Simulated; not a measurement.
**Cl2H2S2Zr: single points with varied inputs**

Aim: run Cl2H2S2Zr under a spread of inputs, and see what each costs and gives.

Method: the settings change from run to run; program: unnamed code, Gaussian basis.

## Step 1: The molecule

An earlier PBE0-D4 in a triple-zeta def2 set relaxation fixed the geometry. Zr takes a core potential in def2 sets; no spin-orbit term is included.

SMILES `[SH][Zr]([SH])([Cl])[Cl]`, 7 atoms, charge 0, spin multiplicity 1.

Atoms are counted from 1 here; the program's logs count them from 0.

Bond lengths: S1–Zr2 2.409 Å, S1–H6 1.350 Å, Zr2–S3 2.415 Å, Zr2–Cl4 2.326 Å, Zr2–Cl5 2.330 Å, S3–H7 1.350 Å. Angles: Zr2–S1–H6 89.0°, S1–Zr2–S3 104.2°, S1–Zr2–Cl4 109.7°, S1–Zr2–Cl5 111.2°, S3–Zr2–Cl4 110.3°, S3–Zr2–Cl5 108.8°, Cl4–Zr2–Cl5 112.3°, Zr2–S3–H7 90.7°.

## Step 2: B2PLYP/def2-mTZVP

Set apart from the defaults: multiplicity 3, atoms shaken by 0.15 Å, a point charge of 1.00 e beside it, high accuracy.

in.yaml reads:

```yaml
crystal:
  periodic: [false, false, false]
  atoms:
    - {symbol: S, position_ang: [-1.751934, -0.282581, 1.708873]}
    - {symbol: Zr, position_ang: [-0.079466, -0.256948, -0.355762]}
    - {symbol: S, position_ang: [1.992268, -0.190874, 0.631231]}
    - {symbol: Cl, position_ang: [-0.920056, -1.539841, -1.464621]}
    - {symbol: Cl, position_ang: [-0.428922, 2.074157, -1.501166]}
    - {symbol: H, position_ang: [-1.385587, 1.074647, 1.693133]}
    - {symbol: H, position_ang: [2.582956, -0.247997, -0.420497]}
basis:
  gaussian: {orbitals: def2-mTZVP, point_charges: [{charge: 1.00, position_ang: [5.103, -0.820, -0.068]}]}
magnetization: {spin_polarized: true, initial_magnetization: 2}
hamiltonian: {xc: {name: B2PLYP}}
accuracy: high
output: {forces: true}
```

Started as:

```console
$ dft run in.yaml --threads 4 --pin off --events-out ev --progress --plain --max-ram 10444MiB
```

Standard output, shortened:

```text
Functional definition: B2PLYP
  name "B2PLYP"
  cite "Grimme, J. Chem. Phys. 124, 034108 (2006) doi:10.1063/1.2148954"
  cite "Becke, Phys. Rev. A 38, 3098 (1988) doi:10.1103/PhysRevA.38.3098"
  cite "Lee, Yang & Parr, Phys. Rev. B 37, 785 (1988) doi:10.1103/PhysRevB.37.785"
[...]
2485 factors; integrals over basis functions are off by at most 2.8e-8 eV
[...]
mean field -48003.50459199 eV, -1764.0962558116 hartree, gradient 8.7e-8 eV, S^2 2.007752; 6 other end points of the search recorded, 0 dependent functions left out
20 core orbitals not correlated: weight in the atoms' cores, before any rotation towards them, 1.000 or more for the frozen orbitals, at most 0.000 for the correlated occupied ones
reference -48003.50462217 eV, -1764.0962569207 hartree; 21, 19 occupied and 86, 88 virtual orbitals, 2485 factors
second order -25.28965455 eV of doubles, -0.00000000 eV of singles
[...]
Total energy: -48010.33282890 eV, -1764.3471888896 hartree
Atom 0 at    -1.751934    -0.282581     1.708873 Å, force    -0.040736     1.081200     0.608829 eV/Å
Atom 1 at    -0.079466    -0.256948    -0.355762 Å, force     4.318298    14.649910     7.760720 eV/Å
Atom 2 at     1.992268    -0.190874     0.631231 Å, force     1.373353    -0.337423     6.302665 eV/Å
Atom 3 at    -0.920056    -1.539841    -1.464621 Å, force    -7.891294   -13.092299   -10.912328 eV/Å
Atom 4 at    -0.428922     2.074157    -1.501166 Å, force     0.238326    -1.471639     0.818492 eV/Å
Atom 5 at    -1.385587     1.074647     1.693133 Å, force    -0.483610    -0.835272     0.228028 eV/Å
Atom 6 at     2.582956    -0.247997    -0.420497 Å, force     2.855194    -0.090826    -5.058483 eV/Å
Dipole moment:    -1.303032    -0.595051     0.475811 e Å
```

Wall time 50 s (4 threads of Arm Neoverse V2, shared host); peak memory 1.1 GiB.

Largest force 18.782 eV/Å, dipole 7.25 D, ⟨S²⟩ 2.008.

## Step 3: revPBE0/def2-mTZVPP

Set apart from the defaults: atoms shaken by 0.08 Å.

in.yaml reads:

```yaml
crystal:
  periodic: [false, false, false]
  atoms:
    - {symbol: S, position_ang: [-1.724566, -0.257297, 1.575241]}
    - {symbol: Zr, position_ang: [-0.261304, -0.071034, -0.309216]}
    - {symbol: S, position_ang: [2.022243, -0.674518, 0.584199]}
    - {symbol: Cl, position_ang: [-0.785749, -1.923352, -1.771848]}
    - {symbol: Cl, position_ang: [-0.347361, 1.951338, -1.461675]}
    - {symbol: H, position_ang: [-1.440376, 1.035921, 1.808848]}
    - {symbol: H, position_ang: [2.563129, -0.343665, -0.632678]}
basis:
  gaussian: {orbitals: def2-mTZVPP}
hamiltonian: {xc: {name: revPBE0}}
output: {forces: true}
```

Same command.

Standard output, shortened:

```text
Functional definition: revPBE0
  name "revPBE0"
  cite "Zhang & Yang, Phys. Rev. Lett. 80, 890 (1998) doi:10.1103/PhysRevLett.80.890"
  cite "Adamo & Barone, J. Chem. Phys. 110, 6158 (1999) doi:10.1063/1.478522"
  cite "Perdew, Burke & Ernzerhof, Phys. Rev. Lett. 77, 3865 (1996) doi:10.1103/PhysRevLett.77.3865"
[...]
1451 factors; integrals over basis functions are off by at most 1.1e-3 eV
[...]
mean field -48029.71338195 eV, -1765.0594110775 hartree, gradient 4.9e-5 eV, S^2 0.000000; 0 other end points of the search recorded, 0 dependent functions left out
[...]
reference -48029.71343323 eV, -1765.0594129623 hartree; 40, 40 occupied and 111, 111 virtual orbitals, 1451 factors
Total energy: -48029.71343323 eV, -1765.0594129623 hartree
Atom 0 at    -1.724566    -0.257297     1.575241 Å, force    -0.209567    -0.135581     0.171009 eV/Å
Atom 1 at    -0.261304    -0.071034    -0.309216 Å, force     0.939662    -1.763919    -0.529690 eV/Å
Atom 2 at     2.022243    -0.674518     0.584199 Å, force    -0.725736     0.565697    -0.759971 eV/Å
Atom 3 at    -0.785749    -1.923352    -1.771848 Å, force     0.120631     0.807444     0.552963 eV/Å
Atom 4 at    -0.347361     1.951338    -1.461675 Å, force     0.020158     0.341878    -0.050196 eV/Å
Atom 5 at    -1.440376     1.035921     1.808848 Å, force    -0.040801     0.319908     0.190790 eV/Å
Atom 6 at     2.563129    -0.343665    -0.632678 Å, force    -0.104346    -0.135427     0.425095 eV/Å
Dipole moment:    -0.016690     0.321872     0.119631 e Å
```

Wall time 2.8 s (4 threads of Arm Neoverse V2, shared host).

Largest force 2.068 eV/Å, dipole 1.65 D.

## Step 4: RPBE/def2-SVPD

Set apart from the defaults: D3(BJ) with three-body dispersion.

in.yaml reads:

```yaml
crystal:
  periodic: [false, false, false]
  atoms:
    - {symbol: S, position_ang: [-1.702414, -0.207282, 1.606972]}
    - {symbol: Zr, position_ang: [-0.247768, -0.153055, -0.312648]}
    - {symbol: S, position_ang: [1.962714, -0.466353, 0.609427]}
    - {symbol: Cl, position_ang: [-0.777481, -1.903379, -1.749428]}
    - {symbol: Cl, position_ang: [-0.330026, 1.919369, -1.374382]}
    - {symbol: H, position_ang: [-1.420274, 1.094550, 1.828857]}
    - {symbol: H, position_ang: [2.515249, -0.283850, -0.608778]}
basis:
  gaussian: {orbitals: def2-SVPD}
hamiltonian: {xc: {name: RPBE}, dispersion: d3bjatm}
output: {forces: true}
```

Launched as before.

Standard output, shortened:

```text
Functional definition: RPBE
  name "RPBE"
  cite "Hammer, Hansen & Nørskov, Phys. Rev. B 59, 7413 (1999) doi:10.1103/PhysRevB.59.7413"
  cite "Perdew, Burke & Ernzerhof, Phys. Rev. Lett. 77, 3865 (1996) doi:10.1103/PhysRevLett.77.3865"
[...]
1498 factors; their error is unknown
[...]
mean field -48018.84907449 eV, -1764.6601551425 hartree, gradient 2.7e-5 eV, S^2 0.000000; 0 other end points of the search recorded, 0 dependent functions left out
[...]
reference -48018.84913186 eV, -1764.6601572508 hartree; 40, 40 occupied and 118, 118 virtual orbitals, 1498 factors
Total energy: -48021.19573702 eV, -1764.7463933999 hartree
Atom 0 at    -1.702414    -0.207282     1.606972 Å, force    -0.127809    -0.457436     0.008147 eV/Å
Atom 1 at    -0.247768    -0.153055    -0.312648 Å, force     0.063780     0.016877     0.225106 eV/Å
Atom 2 at     1.962714    -0.466353     0.609427 Å, force    -0.143746    -0.071993     0.465405 eV/Å
Atom 3 at    -0.777481    -1.903379    -1.749428 Å, force    -0.067649    -0.250218    -0.190538 eV/Å
Atom 4 at    -0.330026     1.919369    -1.374382 Å, force     0.001694     0.268005    -0.127334 eV/Å
Atom 5 at    -1.420274     1.094550     1.828857 Å, force     0.110619     0.430248     0.043223 eV/Å
Atom 6 at     2.515249    -0.283850    -0.608778 Å, force     0.163112     0.064516    -0.424010 eV/Å
Dipole moment:     0.049666     0.130701     0.030653 e Å
```

It took 2.1 s on 4 threads of Arm Neoverse V2, shared host.

Largest force 0.492 eV/Å, dipole 0.69 D.

## Step 5: RPA/def2-TZVPP

This run has relativity set to none, correlated electrons set to outside_noble_gas, the search for lower states set to light.

Changes to in.yaml since step 4:

```diff
@@ -11,4 +11,5 @@
 basis:
-  gaussian: {orbitals: def2-SVPD}
-hamiltonian: {xc: {name: RPBE}, dispersion: d3bjatm}
-output: {forces: true}
+  gaussian: {orbitals: def2-TZVPP}
+hamiltonian: {xc: {name: HF}, pseudopotentials: {relativity: none}}
+correlation: {method: rpa, electrons: outside_noble_gas}
+scf: {lower_state_search: light}
```

Same command.

Standard output:

```text
Functional definition: HF
  name "HF"
  cite "Fock, Z. Phys. 61, 126 (1930) doi:10.1007/BF01340294"
  parent pbe
  exchange = exact_x
  correlation = 0
1516 factors; integrals over basis functions are off by at most 9.7e-4 eV
mean field evaluation 1: about -47945.1108 eV, gradient 3.1e1 eV
mean field evaluation 2: about -47945.3509 eV, gradient 3.2e1 eV
mean field evaluation 4: about -47948.6236 eV, gradient 3.4e0 eV
mean field evaluation 8: about -47948.7007 eV, gradient 3.9e-1 eV
mean field evaluation 16: about -47948.7021 eV, gradient 2.4e-6 eV
mean field -47948.70212456 eV, -1762.0823022799 hartree, gradient 2.4e-6 eV, S^2 0.000000; 0 other end points of the search recorded, 0 dependent functions left out
24 core orbitals not correlated: weight in the atoms' cores, before any rotation towards them, 0.991 or more for the frozen orbitals, at most 0.007 for the correlated occupied ones
reference -47948.70212456 eV, -1762.0823022799 hartree; 16, 16 occupied and 212, 212 virtual orbitals, 1516 factors
Total energy: -47975.67209456 eV, -1763.0734303964 hartree
```

Run time: 4 s. Hardware: 4 threads of Arm Neoverse V2, shared host; peak memory 0.67 GiB.

## Step 6: r2SCAN0/ANO-RCC-VTZP

This run has D3(BJ) dispersion.

Changes to in.yaml since step 5:

```diff
@@ -11,5 +11,4 @@
 basis:
-  gaussian: {orbitals: def2-TZVPP}
-hamiltonian: {xc: {name: HF}, pseudopotentials: {relativity: none}}
-correlation: {method: rpa, electrons: outside_noble_gas}
-scf: {lower_state_search: light}
+  gaussian: {orbitals: ANO-RCC-VTZP}
+hamiltonian: {xc: {name: r2SCAN0}, dispersion: d3bj}
+output: {forces: true}
```

The command is unchanged.

Standard output, shortened:

```text
Warning: the engine holds no damping parameters fitted to this dispersion correction and functional, so the run takes those fitted to r2scan0 beside the three-body term, which d3bj leaves out (hamiltonian.dispersion, under Limitations)
Functional definition: r2SCAN0
  name "r2SCAN0"
  cite "Bursch, Neugebauer, Ehlert & Grimme, J. Chem. Phys. 156, 134105 (2022) doi:10.1063/5.0086040"
  cite "Furness, Kaplan, Ning, Perdew & Sun, J. Phys. Chem. Lett. 11, 8208 (2020) doi:10.1021/acs.jpclett.0c02405"
  cite "Furness, Kaplan, Ning, Perdew & Sun, J. Phys. Chem. Lett. 11, 9248 (2020) doi:10.1021/acs.jpclett.0c03077"
  parent r2scan
[...]
1549 factors; integrals over basis functions are off by at most 1.2e-3 eV
[...]
mean field -144806.32018832 eV, -5321.5341136715 hartree, gradient 8.4e-6 eV, S^2 0.000000; 0 other end points of the search recorded, 0 dependent functions left out
[...]
reference -144806.32020689 eV, -5321.5341143539 hartree; 54, 54 occupied and 178, 178 virtual orbitals, 1549 factors
Total energy: -144806.42976231 eV, -5321.5381404413 hartree
Relativity: scalar
Atom 0 at    -1.702414    -0.207282     1.606972 Å, force     0.033398     0.122587    -0.001367 eV/Å
Atom 1 at    -0.247768    -0.153055    -0.312648 Å, force     0.015956     0.016537     0.006054 eV/Å
Atom 2 at     1.962714    -0.466353     0.609427 Å, force     0.034033     0.019292    -0.128592 eV/Å
Atom 3 at    -0.777481    -1.903379    -1.749428 Å, force     0.002218     0.028131     0.023969 eV/Å
Atom 4 at    -0.330026     1.919369    -1.374382 Å, force    -0.002825    -0.035702     0.013209 eV/Å
Atom 5 at    -1.420274     1.094550     1.828857 Å, force    -0.021321    -0.133059    -0.031574 eV/Å
Atom 6 at     2.515249    -0.283850    -0.608778 Å, force    -0.061458    -0.017786     0.118301 eV/Å
Dipole moment:     0.056454     0.132226     0.025152 e Å
```

Run time: 27 s. Hardware: 4 threads of Arm Neoverse V2, shared host; peak memory 0.99 GiB.

Largest force 0.138 eV/Å, dipole 0.70 D.

## Step 7: B97/def2-SVP

Set apart from the defaults: unrestricted orbitals, atoms shaken by 0.15 Å.

in.yaml reads:

```yaml
crystal:
  periodic: [false, false, false]
  atoms:
    - {symbol: S, position_ang: [-1.744656, -0.032540, 1.563222]}
    - {symbol: Zr, position_ang: [-0.254160, -0.193139, -0.261282]}
    - {symbol: S, position_ang: [2.221220, -0.442286, 0.657502]}
    - {symbol: Cl, position_ang: [-1.050956, -2.018360, -1.642027]}
    - {symbol: Cl, position_ang: [-0.187637, 2.016158, -1.402950]}
    - {symbol: H, position_ang: [-1.180917, 0.834950, 1.736886]}
    - {symbol: H, position_ang: [2.540990, -0.236940, -0.509988]}
basis:
  gaussian: {orbitals: def2-SVP}
magnetization: {spin_polarized: true, initial_magnetization: 0}
hamiltonian: {xc: {name: B97}}
output: {forces: true}
```

Same command.

Standard output, shortened:

```text
Functional definition: B97
  name "B97"
  cite "Becke, J. Chem. Phys. 107, 8554 (1997) doi:10.1063/1.475007"
[...]
      + integral(e_c_pw_opposite_spin*poly(b97_u_opposite, cos0, cos1, cos2))
1070 factors; integrals over basis functions are off by at most 6.2e-4 eV
[...]
mean field -48012.37369480 eV, -1764.4221893283 hartree, gradient 9.3e-6 eV, S^2 0.000000; 0 other end points of the search recorded, 0 dependent functions left out
[...]
reference -48012.37374841 eV, -1764.4221912982 hartree; 40, 40 occupied and 73, 73 virtual orbitals, 1070 factors
Total energy: -48012.37374841 eV, -1764.4221912982 hartree
Atom 0 at    -1.744656    -0.032540     1.563222 Å, force   -10.046853   -15.246586    -2.723503 eV/Å
Atom 1 at    -0.254160    -0.193139    -0.261282 Å, force     1.637762     0.318395    -1.384747 eV/Å
Atom 2 at     2.221220    -0.442286     0.657502 Å, force    -3.104498    -0.702653     3.741765 eV/Å
Atom 3 at    -1.050956    -2.018360    -1.642027 Å, force     0.449403     0.864105     0.640606 eV/Å
Atom 4 at    -0.187637     2.016158    -1.402950 Å, force    -0.106298    -1.481438     0.721066 eV/Å
Atom 5 at    -1.180917     0.834950     1.736886 Å, force     9.746510    15.463014     3.395713 eV/Å
Atom 6 at     2.540990    -0.236940    -0.509988 Å, force     1.423975     0.785162    -4.390900 eV/Å
Dipole moment:    -0.067634     0.038673     0.095021 e Å
```

It took 8 s on 4 threads of Arm Neoverse V2, shared host; peak memory 0.58 GiB.

Largest force 18.591 eV/Å, dipole 0.59 D, ⟨S²⟩ 0.000.

## Step 8: HSE06/def2-TZVPP

Options: coordinates scaled by 0.96.

in.yaml reads:

```yaml
crystal:
  periodic: [false, false, false]
  atoms:
    - {symbol: S, position_ang: [-1.634317, -0.198991, 1.542693]}
    - {symbol: Zr, position_ang: [-0.237858, -0.146932, -0.300142]}
    - {symbol: S, position_ang: [1.884205, -0.447699, 0.585050]}
    - {symbol: Cl, position_ang: [-0.746382, -1.827244, -1.679451]}
    - {symbol: Cl, position_ang: [-0.316825, 1.842595, -1.319407]}
    - {symbol: H, position_ang: [-1.363463, 1.050768, 1.755703]}
    - {symbol: H, position_ang: [2.414639, -0.272496, -0.584427]}
basis:
  gaussian: {orbitals: def2-TZVPP}
hamiltonian: {xc: {name: HSE06}}
output: {forces: true}
```

Launched as before.

Standard output, shortened:

```text
Functional definition: HSE06
  name "HSE06"
  cite "Heyd, Scuseria & Ernzerhof, J. Chem. Phys. 118, 8207 (2003) doi:10.1063/1.1564060"
  cite "Krukau, Vydrov, Izmaylov & Scuseria, J. Chem. Phys. 125, 224106 (2006) doi:10.1063/1.2404663"
  cite "Heyd & Scuseria, J. Chem. Phys. 120, 7274 (2004) doi:10.1063/1.1668634"
  cite "Ernzerhof & Perdew, J. Chem. Phys. 109, 3313 (1998) doi:10.1063/1.476928"
  cite "Perdew, Burke & Ernzerhof, Phys. Rev. Lett. 77, 3865 (1996) doi:10.1103/PhysRevLett.77.3865"
  parent pbe
[...]
  # The whole range is PBE's own exchange, as in plane waves. The composition of these papers is wPBEh.
[...]
1788 factors; their error is unknown
103 factors; integrals over basis functions are off by at most 1.2e-6 eV
[...]
mean field -48020.58399116 eV, -1764.7239121542 hartree, gradient 1.7e-5 eV, S^2 0.000000; 0 other end points of the search recorded, 0 dependent functions left out
[...]
reference -48020.58404659 eV, -1764.7239141913 hartree; 40, 40 occupied and 212, 212 virtual orbitals, 1788 factors
Total energy: -48020.58404659 eV, -1764.7239141913 hartree
Atom 0 at    -1.634317    -0.198991     1.542693 Å, force    -1.414450    -1.548236     1.177187 eV/Å
Atom 1 at    -0.237858    -0.146932    -0.300142 Å, force    -0.037952     0.017681     0.045001 eV/Å
Atom 2 at     1.884205    -0.447699     0.585050 Å, force     0.999937    -0.447368     2.086368 eV/Å
Atom 3 at    -0.746382    -1.827244    -1.679451 Å, force    -0.463593    -1.525888    -1.253070 eV/Å
Atom 4 at    -0.316825     1.842595    -1.319407 Å, force    -0.074167     1.785069    -0.925553 eV/Å
Atom 5 at    -1.363463     1.050768     1.755703 Å, force     0.309757     1.513137     0.280494 eV/Å
Atom 6 at     2.414639    -0.272496    -0.584427 Å, force     0.680468     0.205605    -1.410426 eV/Å
Dipole moment:     0.044109     0.141115    -0.014686 e Å
```

Wall time 6 s (4 threads of Arm Neoverse V2, shared host); peak memory 1 GiB.

Largest force 2.405 eV/Å, dipole 0.71 D.

## Step 9: RPBE/def2-mTZVP

Set apart from the defaults: multiplicity 3, restricted open-shell orbitals, D3(BJ) dispersion.

in.yaml reads:

```yaml
crystal:
  periodic: [false, false, false]
  atoms:
    - {symbol: S, position_ang: [-1.702414, -0.207282, 1.606972]}
    - {symbol: Zr, position_ang: [-0.247768, -0.153055, -0.312648]}
    - {symbol: S, position_ang: [1.962714, -0.466353, 0.609427]}
    - {symbol: Cl, position_ang: [-0.777481, -1.903379, -1.749428]}
    - {symbol: Cl, position_ang: [-0.330026, 1.919369, -1.374382]}
    - {symbol: H, position_ang: [-1.420274, 1.094550, 1.828857]}
    - {symbol: H, position_ang: [2.515249, -0.283850, -0.608778]}
basis:
  gaussian: {orbitals: def2-mTZVP}
magnetization: {spin_polarized: false, initial_magnetization: 2}
hamiltonian: {xc: {name: RPBE}, dispersion: d3bj}
```

Launched as before.

Standard output, shortened:

```text
Functional definition: RPBE
  name "RPBE"
  cite "Hammer, Hansen & Nørskov, Phys. Rev. B 59, 7413 (1999) doi:10.1103/PhysRevB.59.7413"
  cite "Perdew, Burke & Ernzerhof, Phys. Rev. Lett. 77, 3865 (1996) doi:10.1103/PhysRevLett.77.3865"
[...]
1319 factors; their error is unknown
[...]
mean field -48029.83885937 eV, -1765.0640222877 hartree, gradient 9.9e-6 eV, S^2 2.000000; 22 other end points of the search recorded, 0 dependent functions left out
reference -48029.83892571 eV, -1765.0640247256 hartree; 41, 39 occupied and 86, 88 virtual orbitals, 1319 factors
Total energy: -48032.18587377 eV, -1765.1502734761 hartree
```

Run time: 28 s. Hardware: 4 threads of Arm Neoverse V2, shared host.

## Step 10: The runs in one table

```tsv
level	charge	multiplicity	geometry	functions	energy (eV)	time
B2PLYP/def2-mTZVP	0	3	shaken, point charge	127	-48010.333	50 s
revPBE0/def2-mTZVPP	0	1	shaken	151	-48029.713	2.8 s
RPBE/def2-SVPD	0	1	relaxed	158	-48021.196	2.1 s
RPA/def2-TZVPP	0	1	relaxed	252	-47975.672	4 s
r2SCAN0/ANO-RCC-VTZP	0	1	relaxed	232	-144806.430	27 s
B97/def2-SVP	0	1	shaken	113	-48012.374	8 s
HSE06/def2-TZVPP	0	1	scaled	252	-48020.584	6 s
RPBE/def2-mTZVP	0	3	relaxed	127	-48032.186	28 s
```

## Step 11: What came out

| quantity | value |
| --- | --- |
| runs | 8 |
| quickest | RPBE/def2-SVPD, 2.1 s |
| slowest | B2PLYP/def2-mTZVP, 50 s |
| spread of total energies, same state and geometry | 96830.8 eV |
| dipole, same state and geometry | 0.69 to 0.70 D |

**Reading.** Run time spans a factor of 23, from RPBE/def2-SVPD to B2PLYP/def2-mTZVP. The jobs differ in tasks and options as well as level. Total energies at one charge and spin differ by 96831 eV between levels, so only differences within one level mean anything. Some of these runs are scalar-relativistic and others not, which shifts the totals of all-electron atoms past neon by eV; core potentials, where a basis has them, take the core out of the total altogether. At the PBE0-D4/def2-TZVP geometry and in the same state, runs without warnings or point charges leave forces up to 0.49 eV/Å (RPBE/def2-SVPD), against 18.6 eV/Å where the atoms were moved.
